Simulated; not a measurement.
# MgGeH (quartet): one geometry, many settings at distance Mg2–H3 = 3.095 Å

What do other methods and options give for MgGeH (quartet) at this geometry, and how long do they take?

Program: an electronic-structure code, Gaussian basis. Level of theory: the settings change from run to run. These are calculated values, not measurements.

18 further runs of the same task are left out: 15 that didn't finish, 3 set aside as unsound or not needed.

**1. The system**

The geometry derives from a PBE0/def2-TZVP stationary point (not a proven minimum). One bond is set to the value named and the two fragments are kept rigid. No spin-orbit coupling is included. The filled d shell of Ge may be among the frozen orbitals whatever the setting's name suggests; the logs give the count.

3 atoms, charge 0, spin multiplicity 4.

Atoms are counted from 1 here; the program's logs count them from 0.

Bond lengths: Ge1–Mg2 2.553 Å.

**2. CASSCF(3,4)/6-31G**

in.yaml reads:

```yaml
crystal:
  periodic: [false, false, false]
  atoms:
    - {symbol: Ge, position_ang: [0.000000, 0.000000, -2.733412]}
    - {symbol: Mg, position_ang: [0.000000, 0.000000, -0.180794]}
    - {symbol: H, position_ang: [0.000000, 0.000000, 2.914206]}
basis:
  gaussian: {orbitals: 6-31G}
magnetization: {spin_polarized: false, initial_magnetization: 3}
correlation: {active_space: {window: {electrons: 3, orbitals: 4}}}
```

Started as:

```
$ dft run in.yaml --threads 1 --pin off --events-out ev --progress --plain --max-ram 2393MiB
```

Output:

```text
Functional definition: HF
  name "HF"
  cite "Fock, Z. Phys. 61, 126 (1930) doi:10.1007/BF01340294"
  parent pbe
  exchange = exact_x
  correlation = 0
414 factors; integrals over basis functions are off by at most 3.4e-4 eV
mean field evaluation 1: about -61907.2684 eV, gradient 4.9e0 eV
mean field evaluation 2: about -61907.2908 eV, gradient 5.0e0 eV
mean field evaluation 4: about -61908.0201 eV, gradient 1.9e0 eV
mean field evaluation 8: about -61908.0893 eV, gradient 4.6e-1 eV
mean field evaluation 16: about -61906.6798 eV, gradient 6.2e0 eV
mean field evaluation 32: about -61907.2798 eV, gradient 1.5e-1 eV
mean field evaluation 64: about -61907.2923 eV, gradient 2.7e-1 eV
mean field evaluation 96: about -61906.2481 eV, gradient 4.1e0 eV
mean field evaluation 128: about -61907.1262 eV, gradient 2.4e0 eV
mean field -61908.09324619 eV, -2275.0804639846 hartree, gradient 7.0e-6 eV, S^2 3.750000; 14 other end points of the search recorded, 0 dependent functions left out
reference -61908.09324619 eV, -2275.0804639846 hartree; 24, 21 occupied and 20, 23 virtual orbitals, 414 factors
state -61908.09324619 eV, -2275.0804639846 hartree
Total energy: -61908.09324619 eV, -2275.0804639846 hartree
```

It took 6.5 s on 1 thread of Arm Neoverse V1, shared host.

From the report: 4 determinants; active occupations 1.00, 1.00, 1.00, 0.00. With so small a space the active step adds no correlation: the energy is the mean field's.

**3. MP2 on ROHF/def2-mTZVP**

Edit in.yaml of step 2 so:

```diff
@@ -7,4 +7,5 @@
 basis:
-  gaussian: {orbitals: 6-31G}
+  gaussian: {orbitals: def2-mTZVP}
 magnetization: {spin_polarized: false, initial_magnetization: 3}
-correlation: {active_space: {window: {electrons: 3, orbitals: 4}}}
+correlation: {method: mp2, electrons: outside_noble_gas}
+accuracy: high
```

The command is unchanged.

Output, shortened:

```text
Functional definition: HF
  name "HF"
  cite "Fock, Z. Phys. 61, 126 (1930) doi:10.1007/BF01340294"
  parent pbe
[...]
864 factors; integrals over basis functions are off by at most 4.5e-9 eV
[...]
mean field -61917.30480153 eV, -2275.4189823997 hartree, gradient 5.7e-8 eV, S^2 3.750000; 9 other end points of the search recorded, 0 dependent functions left out
[...]
unrestricted determinant -61917.94910825 eV, -2275.4426602347 hartree, S^2 4.3160
19 core orbitals not correlated: weight in the atoms' cores, before any rotation towards them, 1.000 or more for the frozen orbitals, at most 0.000 for the correlated occupied ones
reference -61917.30480153 eV, -2275.4189823997 hartree; 5, 2 occupied and 29, 32 virtual orbitals, 864 factors
second order -2.04272334 eV of doubles, -0.09024010 eV of singles
Total energy: -61919.43776497 eV, -2275.4973673605 hartree
```

Wall time 3.6 s (1 thread of Arm Neoverse V1, shared host).

**4. MRCISD+Q(3,4)/6-31G**

in.yaml reads:

```yaml
crystal:
  periodic: [false, false, false]
  atoms:
    - {symbol: Ge, position_ang: [0.000000, 0.000000, -2.733412]}
    - {symbol: Mg, position_ang: [0.000000, 0.000000, -0.180794]}
    - {symbol: H, position_ang: [0.000000, 0.000000, 2.914206]}
basis:
  gaussian: {orbitals: 6-31G, point_charges: [{charge: -1.00, position_ang: [4.790, 0.861, 0.345]}]}
magnetization: {spin_polarized: false, initial_magnetization: 3}
correlation: {method: fic_mrcisd_q, electrons: outside_noble_gas, active_space: {window: {electrons: 3, orbitals: 4}, states: [{multiplicity: 4, weights: [0.5, 1, 0.5]}], root: 1}}
```

Launched as before.

Output, shortened:

```text
Functional definition: HF
  name "HF"
  cite "Fock, Z. Phys. 61, 126 (1930) doi:10.1007/BF01340294"
  parent pbe
[...]
712 factors; integrals over basis functions are off by at most 1.4e-7 eV
[...]
mean field -61908.35287400 eV, -2275.0900051308 hartree, gradient 1.9e-6 eV, S^2 3.750000; 10 other end points of the search recorded, 0 dependent functions left out
reference -61908.35287400 eV, -2275.0900051308 hartree; 24, 21 occupied and 20, 23 virtual orbitals, 712 factors
state -61908.17900461 eV, -2275.0836155487 hartree
state -61907.42756914 eV, -2275.0560008044 hartree
state -61907.34983781 eV, -2275.0531442308 hartree
contracted CI cycle   1: correlation 0.00000000 eV, 0.0000000000 hartree, residual 7.13e0 eV
contracted CI cycle   2: correlation -1.75797190 eV, -0.0646042759 hartree, residual 1.96e0 eV
[...]
contracted CI cycle   4: correlation -1.67035783 eV, -0.0613845181 hartree, residual 2.53e-1 eV
contracted CI cycle   5: correlation -1.67315734 eV, -0.0614873983 hartree, residual 1.48e-1 eV
contracted CI cycle   6: correlation -1.67415286 eV, -0.0615239827 hartree, residual 8.44e-2 eV
contracted CI cycle   7: correlation -1.67445362 eV, -0.0615350355 hartree, residual 3.61e-2 eV
contracted CI cycle   8: correlation -1.67449151 eV, -0.0615364282 hartree, residual 1.52e-2 eV
contracted CI cycle   9: correlation -1.67449874 eV, -0.0615366938 hartree, residual 6.75e-3 eV
contracted CI cycle  10: correlation -1.67450040 eV, -0.0615367545 hartree, residual 2.86e-3 eV
contracted CI cycle  11: correlation -1.67450079 eV, -0.0615367689 hartree, residual 1.60e-3 eV
contracted CI cycle  12: correlation -1.67450090 eV, -0.0615367730 hartree, residual 9.43e-4 eV
state -61907.34983781 eV, -2275.0531442308 hartree; corrected -61909.18943500 eV, -2275.1207481806 hartree
Total energy: -61909.32854408 eV, -2275.1258603450 hartree
```

Run time: 3.8 s. Hardware: 1 thread of Arm Neoverse V1, shared host.

From the report: 4 determinants; active occupations (of the averaged states) 1.00, 0.75, 0.75, 0.50.

**5. BCCD on ROHF/6-31G**

in.yaml reads:

```yaml
crystal:
  periodic: [false, false, false]
  atoms:
    - {symbol: Ge, position_ang: [0.000000, 0.000000, -2.733412]}
    - {symbol: Mg, position_ang: [0.000000, 0.000000, -0.180794]}
    - {symbol: H, position_ang: [0.000000, 0.000000, 2.914206]}
basis:
  gaussian: {orbitals: 6-31G}
magnetization: {spin_polarized: false, initial_magnetization: 3}
hamiltonian: {pseudopotentials: {relativity: scalar}}
correlation: {method: bccd, electrons: valence}
scf: {lower_state_search: off}
output: {forces: true}
```

The command is unchanged.

Output, shortened:

```text
Functional definition: HF
  name "HF"
  cite "Fock, Z. Phys. 61, 126 (1930) doi:10.1007/BF01340294"
  parent pbe
[...]
417 factors; integrals over basis functions are off by at most 2.6e-4 eV
[...]
mean field -62388.58403997 eV, -2292.7381749678 hartree, gradient 4.2e-6 eV, S^2 3.750000; 0 other end points of the search recorded, 0 dependent functions left out
10 core orbitals not correlated: weight in the atoms' cores, before any rotation towards them, 1.000 or more for the frozen orbitals, at most 0.000 for the correlated occupied ones
reference -62388.58403997 eV, -2292.7381749678 hartree; 14, 11 occupied and 20, 23 virtual orbitals, 417 factors
second order -5.67574899 eV of doubles, -0.06283917 eV of singles
cycle   1  -5.68577875 eV  change    5.5e-2 eV  update   1.0e-1
[...]
cycle  26  -6.04791464 eV  change   -2.2e-7 eV  update   2.2e-7
[...]
Total energy: -62394.63195461 eV, -2292.9604317314 hartree
Relativity: scalar
Atom 0 at     0.000000     0.000000    -2.733412 Å, force     0.000000    -0.000000    -0.529332 eV/Å
Atom 1 at     0.000000     0.000000    -0.180794 Å, force    -0.000000    -0.000000     0.977168 eV/Å
Atom 2 at     0.000000     0.000000     2.914206 Å, force     0.000000    -0.000000    -0.447835 eV/Å
Dipole moment:     0.000000    -0.000000     0.363736 e Å
Checks for a lower state left out: starts, cluster_reference, orbital_swaps, neighbouring_geometries, increment
```

It took 11 s on 1 thread of Arm Neoverse V1, shared host.

From the report: correlation -6.0479 eV; largest double amplitude 0.15.

**6. NEVPT2(7,8)/6-31G**

Edit in.yaml of step 5 so:

```diff
@@ -9,5 +9,3 @@
 magnetization: {spin_polarized: false, initial_magnetization: 3}
-hamiltonian: {pseudopotentials: {relativity: scalar}}
-correlation: {method: bccd, electrons: valence}
-scf: {lower_state_search: off}
+correlation: {method: sc_nevpt2, electrons: outside_noble_gas, active_space: {window: {electrons: 7, orbitals: 8}}}
 output: {forces: true}
```

Launched as before.

Output, shortened:

```text
Functional definition: HF
  name "HF"
  cite "Fock, Z. Phys. 61, 126 (1930) doi:10.1007/BF01340294"
  parent pbe
[...]
414 factors; integrals over basis functions are off by at most 3.4e-4 eV
[...]
mean field -61908.09324619 eV, -2275.0804639846 hartree, gradient 7.0e-6 eV, S^2 3.750000; 14 other end points of the search recorded, 0 dependent functions left out
reference -61908.09324619 eV, -2275.0804639846 hartree; 24, 21 occupied and 20, 23 virtual orbitals, 414 factors
state -61909.49711530 eV, -2275.1320552229 hartree
state -61909.49711530 eV, -2275.1320552229 hartree; corrected -61910.02300018 eV, -2275.1513811358 hartree
the orbitals are reached from a further start. From the first start the search ends at -61909.49693306 eV, -2275.1320485256 hartree
[...]
Total energy: -61910.02300018 eV, -2275.1513811358 hartree
Atom 0 at     0.000000     0.000000    -2.733412 Å, force     0.000000     0.000000    -0.613872 eV/Å
Atom 1 at     0.000000     0.000000    -0.180794 Å, force     0.000000    -0.000000     1.164417 eV/Å
Atom 2 at     0.000000     0.000000     2.914206 Å, force    -0.000000    -0.000000    -0.550545 eV/Å
Dipole moment:     0.000000     0.000000     0.314048 e Å
```

Wall time 43 s (1 thread of Arm Neoverse V1, shared host).

From the report: 778 determinants; active occupations 1.98, 1.74, 1.00, 1.00, 0.99, 0.25, 0.02, 0.01.

**7. BCCD(T)/cc-pVDZ**

in.yaml reads:

```yaml
crystal:
  periodic: [false, false, false]
  atoms:
    - {symbol: Ge, position_ang: [0.000000, 0.000000, -2.733412]}
    - {symbol: Mg, position_ang: [0.000000, 0.000000, -0.180794]}
    - {symbol: H, position_ang: [0.000000, 0.000000, 2.914206]}
basis:
  gaussian: {orbitals: cc-pVDZ}
magnetization: {spin_polarized: true, initial_magnetization: 3}
hamiltonian: {xc: {name: r2SCAN}}
correlation: {method: bccd_t, electrons: valence}
output: {forces: true}
```

Launched as before.

Output, shortened:

```text
Functional definition: r2SCAN
  name "r2SCAN"
  cite "Furness, Kaplan, Ning, Perdew & Sun, J. Phys. Chem. Lett. 11, 8208 (2020) doi:10.1021/acs.jpclett.0c02405"
  cite "Furness, Kaplan, Ning, Perdew & Sun, J. Phys. Chem. Lett. 11, 9248 (2020) doi:10.1021/acs.jpclett.0c03077"
  parent r2scan
[...]
535 factors; integrals over basis functions are off by at most 6.8e-4 eV
[...]
mean field -61973.05938785 eV, -2277.4679256552 hartree, gradient 3.5e-6 eV, S^2 4.001078; 3 other end points of the search recorded, 0 dependent functions left out
10 core orbitals not correlated: weight in the atoms' cores, before any rotation towards them, 1.000 or more for the frozen orbitals, at most 0.000 for the correlated occupied ones
reference -61916.91030206 eV, -2275.4044848116 hartree; 14, 11 occupied and 26, 29 virtual orbitals, 535 factors
second order -2.80426575 eV of doubles, -0.38736318 eV of singles
cycle   1  -3.40003422 eV  change   -2.1e-1 eV  update   6.7e-2
[...]
cycle  22  -3.62548894 eV  change    3.6e-7 eV  update   5.2e-7
perturbative correction -0.14796327 eV, -0.0054375500 hartree
[...]
Total energy: -61920.68375428 eV, -2275.5431566227 hartree
Atom 0 at     0.000000     0.000000    -2.733412 Å, force     0.000000     0.000000    -0.216418 eV/Å
Atom 1 at     0.000000     0.000000    -0.180794 Å, force    -0.000000    -0.000000     0.815423 eV/Å
Atom 2 at     0.000000     0.000000     2.914206 Å, force    -0.000000    -0.000000    -0.599005 eV/Å
Dipole moment:    -0.000000    -0.000000     0.313670 e Å
```

Wall time 43 s (1 thread of Arm Neoverse V1, shared host); peak memory 0.27 GiB.

From the report: ⟨S²⟩ of the determinant 4.001 (pure quartet: 3.75); correlation -3.7735 eV; largest double amplitude 0.12.

**8. All runs side by side**

Where basis and cores are those of an earlier FCI/6-31G run (-61910.2821 eV), and the state is the same kind, the miss against it is given.

```
                                                                    level         correlated  functions  energy (eV)  from FCI (meV)   time
                                                        CASSCF(3,4)/6-31G                            44  -61908.0932          2188.8  6.5 s
                                                   MP2 on ROHF/def2-mTZVP  outside noble gas         53  -61919.4378                  3.6 s
MRCISD+Q(3,4)/6-31G (excited root 1 of an average, beside a point charge)  outside noble gas         44  -61909.3285                  3.8 s
                                      BCCD on ROHF/6-31G (relativity set)            valence         44  -62394.6320                   11 s
                                                        NEVPT2(7,8)/6-31G  outside noble gas         44  -61910.0230           259.1   43 s
                                     BCCD(T)/cc-pVDZ (on r2SCAN orbitals)            valence         50  -61920.6838                   43 s
```

**9. Outcome**

```
quantity                          value
    runs                              6
quickest  MP2 on ROHF/def2-mTZVP, 3.6 s
 slowest        NEVPT2(7,8)/6-31G, 43 s
```

Total energies in different bases, with other cores or another treatment of relativity can't be set against each other. NEVPT2(7,8)/6-31G took 12 times as long as MP2 on ROHF/def2-mTZVP; the jobs differ in more than the method. Hartree-Fock, CASSCF and CASCI lack dynamic correlation by design.
